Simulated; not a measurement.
# The first electron to leave Fm¹³⁺

Aim: remove one electron from each of the outer sub-shells of Fm¹³⁺ ([Hg] 5f(5/2: 5, 7/2: 0) 6p(1/2: 2, 3/2: 0)) in turn, let the ion relax, and find the cheapest removal. The parent's configuration is the lowest that an earlier search found at this level.

Program: a radial shooting solver on a logarithmic mesh, Libxc functionals. Level of theory: Dirac Kohn-Sham, PBE, spin-unpolarised, spherical densities, finite nucleus. These are calculated values, not measurements, unless marked.

5 further runs of the same task are left out: 1 that didn't finish, 4 set aside as unsound or not needed.

**1. Starting point**

```
element            : fermium (Z = 100)
charge             : +13
electrons          : 87
configuration      : [Hg] 5f(5/2: 5, 7/2: 0) 6p(1/2: 2, 3/2: 0)
nuclear rms radius : 5.8852 fm
```

In the logs a row gives level, spin channel, occupation and eigenvalue; Etot, Ekin, Encl (electron-nucleus), Eh (Hartree) and Exc are energies, all in hartree; err is the last residual, it the number of iterations.

A shell typed twice in an input gives the lower j, then the higher j.

**2. The parent, Fm¹³⁺**

The parent was computed earlier with the same settings: E = -34833.759750 hartree. Its outer levels (eV):

| level | occupation | energy (eV) |
| --- | --- | --- |
| 5p3/2 | 4 | -494.24 |
| 5d3/2 | 4 | -377.64 |
| 5d5/2 | 6 | -362.28 |
| 6s1/2 | 2 | -267.43 |
| 6p1/2 | 2 | -238.42 |
| 5f5/2 | 5 | -227.67 |
| 5f7/2 | 0 | -224.66 |
| 6p3/2 | 0 | -212.12 |

**3. Remove 5f5/2: [Hg] 5f(5/2: 4, 7/2: 0) 6p(1/2: 2, 3/2: 0)**

Settings of this run:

```text
Z 100
configuration [Hg] 5f4 5f0 6p2 6p0
relativity Dirac
functional pbe,pbe
spin unpolarised
j_filling energy
nucleus finite rms 5.8852 fm
c 137.035999084
```

What it wrote:

```text
1s1/2   1   2.0000       -5233.42639685
2s1/2   1   2.0000       -1017.93055448
2p1/2   1   2.0000        -986.31335634
2p3/2   1   4.0000        -771.48921593
3s1/2   1   2.0000        -271.07867945
3p1/2   1   2.0000        -256.26568082
3p3/2   1   4.0000        -205.69116551
3d3/2   1   4.0000        -182.33828285
3d5/2   1   6.0000        -172.62176444
4s1/2   1   2.0000         -79.55579867
4p1/2   1   2.0000         -72.63589423
4p3/2   1   4.0000         -58.87854987
4d3/2   1   4.0000         -47.94240507
4d5/2   1   6.0000         -45.49692187
4f5/2   1   6.0000         -31.10421068
4f7/2   1   8.0000         -30.42297830
5s1/2   1   2.0000         -25.71425414
5p1/2   1   2.0000         -22.82519814
5p3/2   1   4.0000         -19.15665030
5d3/2   1   4.0000         -14.85291922
5d5/2   1   6.0000         -14.27968840
5f5/2   1   4.0000          -9.28091106
5f7/2   1   0.0000          -9.16500743
6s1/2   1   2.0000         -10.63585469
6p1/2   1   2.0000          -9.54499506
6p3/2   1   0.0000          -8.52764386
Etot -34824.93800361246
Ekin 44842.697095310185
Encl -91077.75457050282
Eh 11959.984329791534
Exc -549.8648582113592
err 3.6398744509090144e-09
it 15
```

E − E(parent) = 240.05 eV.

**4. Remove 6p1/2: [Hg] 5f(5/2: 5, 7/2: 0) 6p(1/2: 1, 3/2: 0)**

Settings, as their differences from step 3:

```diff
@@ -1,3 +1,3 @@
 Z 100
-configuration [Hg] 5f4 5f0 6p2 6p0
+configuration [Hg] 5f5 5f0 6p1 6p0
 relativity Dirac
```

What it wrote:

```text
1s1/2   1   2.0000       -5233.28295917
2s1/2   1   2.0000       -1017.73736471
2p1/2   1   2.0000        -986.13016108
2p3/2   1   4.0000        -771.29424634
3s1/2   1   2.0000        -270.84929355
3p1/2   1   2.0000        -256.03839066
3p3/2   1   4.0000        -205.46155731
3d3/2   1   4.0000        -182.10955564
3d5/2   1   6.0000        -172.39180381
4s1/2   1   2.0000         -79.33881396
4p1/2   1   2.0000         -72.41885193
4p3/2   1   4.0000         -58.66470294
4d3/2   1   4.0000         -47.72764723
4d5/2   1   6.0000         -45.28289938
4f5/2   1   6.0000         -30.88519424
4f7/2   1   8.0000         -30.20449236
5s1/2   1   2.0000         -25.52320266
5p1/2   1   2.0000         -22.63732816
5p3/2   1   4.0000         -18.98406872
5d3/2   1   4.0000         -14.69073453
5d5/2   1   6.0000         -14.12243470
5f5/2   1   5.0000          -9.14766084
5f7/2   1   0.0000          -9.03408475
6s1/2   1   2.0000         -10.54846787
6p1/2   1   1.0000          -9.46527671
6p3/2   1   0.0000          -8.46211651
Etot -34824.64702342338
Ekin 44838.28907593083
Encl -91089.59350135317
Eh 11976.91451429447
Exc -550.2571122955018
err 5.899165819780445e-09
it 15
```

E − E(parent) = 247.97 eV.

**5. Remove 6s1/2: [Xe] 4f14 5d10 5f(5/2: 5, 7/2: 0) 6s1 6p(1/2: 2, 3/2: 0)**

Settings, as their differences from step 4:

```diff
@@ -1,3 +1,3 @@
 Z 100
-configuration [Hg] 5f5 5f0 6p1 6p0
+configuration [Xe] 4f14 5d10 5f5 5f0 6s1 6p2 6p0
 relativity Dirac
```

What it wrote:

```text
1s1/2   1   2.0000       -5233.30652465
2s1/2   1   2.0000       -1017.76576614
2p1/2   1   2.0000        -986.15706923
2p3/2   1   4.0000        -771.32251085
3s1/2   1   2.0000        -270.88055586
3p1/2   1   2.0000        -256.06936704
3p3/2   1   4.0000        -205.49295072
3d3/2   1   4.0000        -182.14089994
3d5/2   1   6.0000        -172.42327714
4s1/2   1   2.0000         -79.37114766
4p1/2   1   2.0000         -72.45113854
4p3/2   1   4.0000         -58.69693446
4d3/2   1   4.0000         -47.75993391
4d5/2   1   6.0000         -45.31516771
4f5/2   1   6.0000         -30.91760348
4f7/2   1   8.0000         -30.23689589
5s1/2   1   2.0000         -25.55413742
5p1/2   1   2.0000         -22.66801493
5p3/2   1   4.0000         -19.01359878
5d3/2   1   4.0000         -14.71910030
5d5/2   1   6.0000         -14.15028979
5f5/2   1   5.0000          -9.17234629
5f7/2   1   0.0000          -9.05848125
6s1/2   1   1.0000         -10.56670706
6p1/2   1   2.0000          -9.48233007
6p3/2   1   0.0000          -8.47690895
Etot -34823.563238097806
Ekin 44836.64837035969
Encl -91084.34741916083
Eh 11974.324086649449
Exc -550.1882759461121
err 5.5607961030321915e-09
it 15
```

E − E(parent) = 277.46 eV.

**6. Remove 5d5/2: [Xe] 4f14 5d(3/2: 4, 5/2: 5) 5f(5/2: 5, 7/2: 0) 6s2 6p(1/2: 2, 3/2: 0)**

Settings of this run:

```text
Z 100
configuration [Xe] 4f14 5d4 5d5 5f5 5f0 6s2 6p2 6p0
relativity Dirac
functional pbe,pbe
spin unpolarised
j_filling energy
nucleus finite rms 5.8852 fm
c 137.035999084
```

What it wrote:

```text
1s1/2   1   2.0000       -5233.61957610
2s1/2   1   2.0000       -1018.11111508
2p1/2   1   2.0000        -986.50035120
2p3/2   1   4.0000        -771.66901201
3s1/2   1   2.0000        -271.20372419
3p1/2   1   2.0000        -256.39438880
3p3/2   1   4.0000        -205.81402859
3d3/2   1   4.0000        -182.46899372
3d5/2   1   6.0000        -172.74975117
4s1/2   1   2.0000         -79.67173869
4p1/2   1   2.0000         -72.75227740
4p3/2   1   4.0000         -58.99307417
4d3/2   1   4.0000         -48.05760056
4d5/2   1   6.0000         -45.61130520
4f5/2   1   6.0000         -31.21458134
4f7/2   1   8.0000         -30.53311678
5s1/2   1   2.0000         -25.80058524
5p1/2   1   2.0000         -22.90945367
5p3/2   1   4.0000         -19.23018811
5d3/2   1   4.0000         -14.92054551
5d5/2   1   5.0000         -14.34439895
5f5/2   1   5.0000          -9.33235825
5f7/2   1   0.0000          -9.21526298
6s1/2   1   2.0000         -10.66655494
6p1/2   1   2.0000          -9.57261200
6p3/2   1   0.0000          -8.54961806
Etot -34819.93256496948
Ekin 44837.95911229873
Encl -91058.83898334356
Eh 11950.550541371756
Exc -549.6032352963994
err 4.241463556562286e-09
it 15
```

E − E(parent) = 376.26 eV.

**7. What came out**

| case | final configuration | Δ-SCF (eV) | −ε of the level emptied (eV) |
| --- | --- | --- | --- |
| remove 5f5/2 | [Hg] 5f(5/2: 4, 7/2: 0) 6p(1/2: 2, 3/2: 0) | 240.05 | 227.67 |
| remove 6p1/2 | [Hg] 5f(5/2: 5, 7/2: 0) 6p(1/2: 1, 3/2: 0) | 247.97 | 238.42 |
| remove 6s1/2 | [Xe] 4f14 5d10 5f(5/2: 5, 7/2: 0) 6s1 6p(1/2: 2, 3/2: 0) | 277.46 | 267.43 |
| remove 5d5/2 | [Xe] 4f14 5d(3/2: 4, 5/2: 5) 5f(5/2: 5, 7/2: 0) 6s2 6p(1/2: 2, 3/2: 0) | 376.26 | 362.28 |

**Reading.** The 5f5/2 electron leaves first, at 240.05 eV; the next cheapest, 6p1/2, costs 247.97 eV. 5f5/2 is also the highest occupied level of the parent. NIST lists 257 eV (theoretical); its ground configuration differs from the one found lowest here for the ion. Spin polarisation and multiplet splitting are left out, so open shells lie too high by an amount that depends on their filling.

Run times: 5 timed runs behind this needed 0.24 to 0.25 s of wall time each (median 0.24 s), on one thread (processor not recorded).
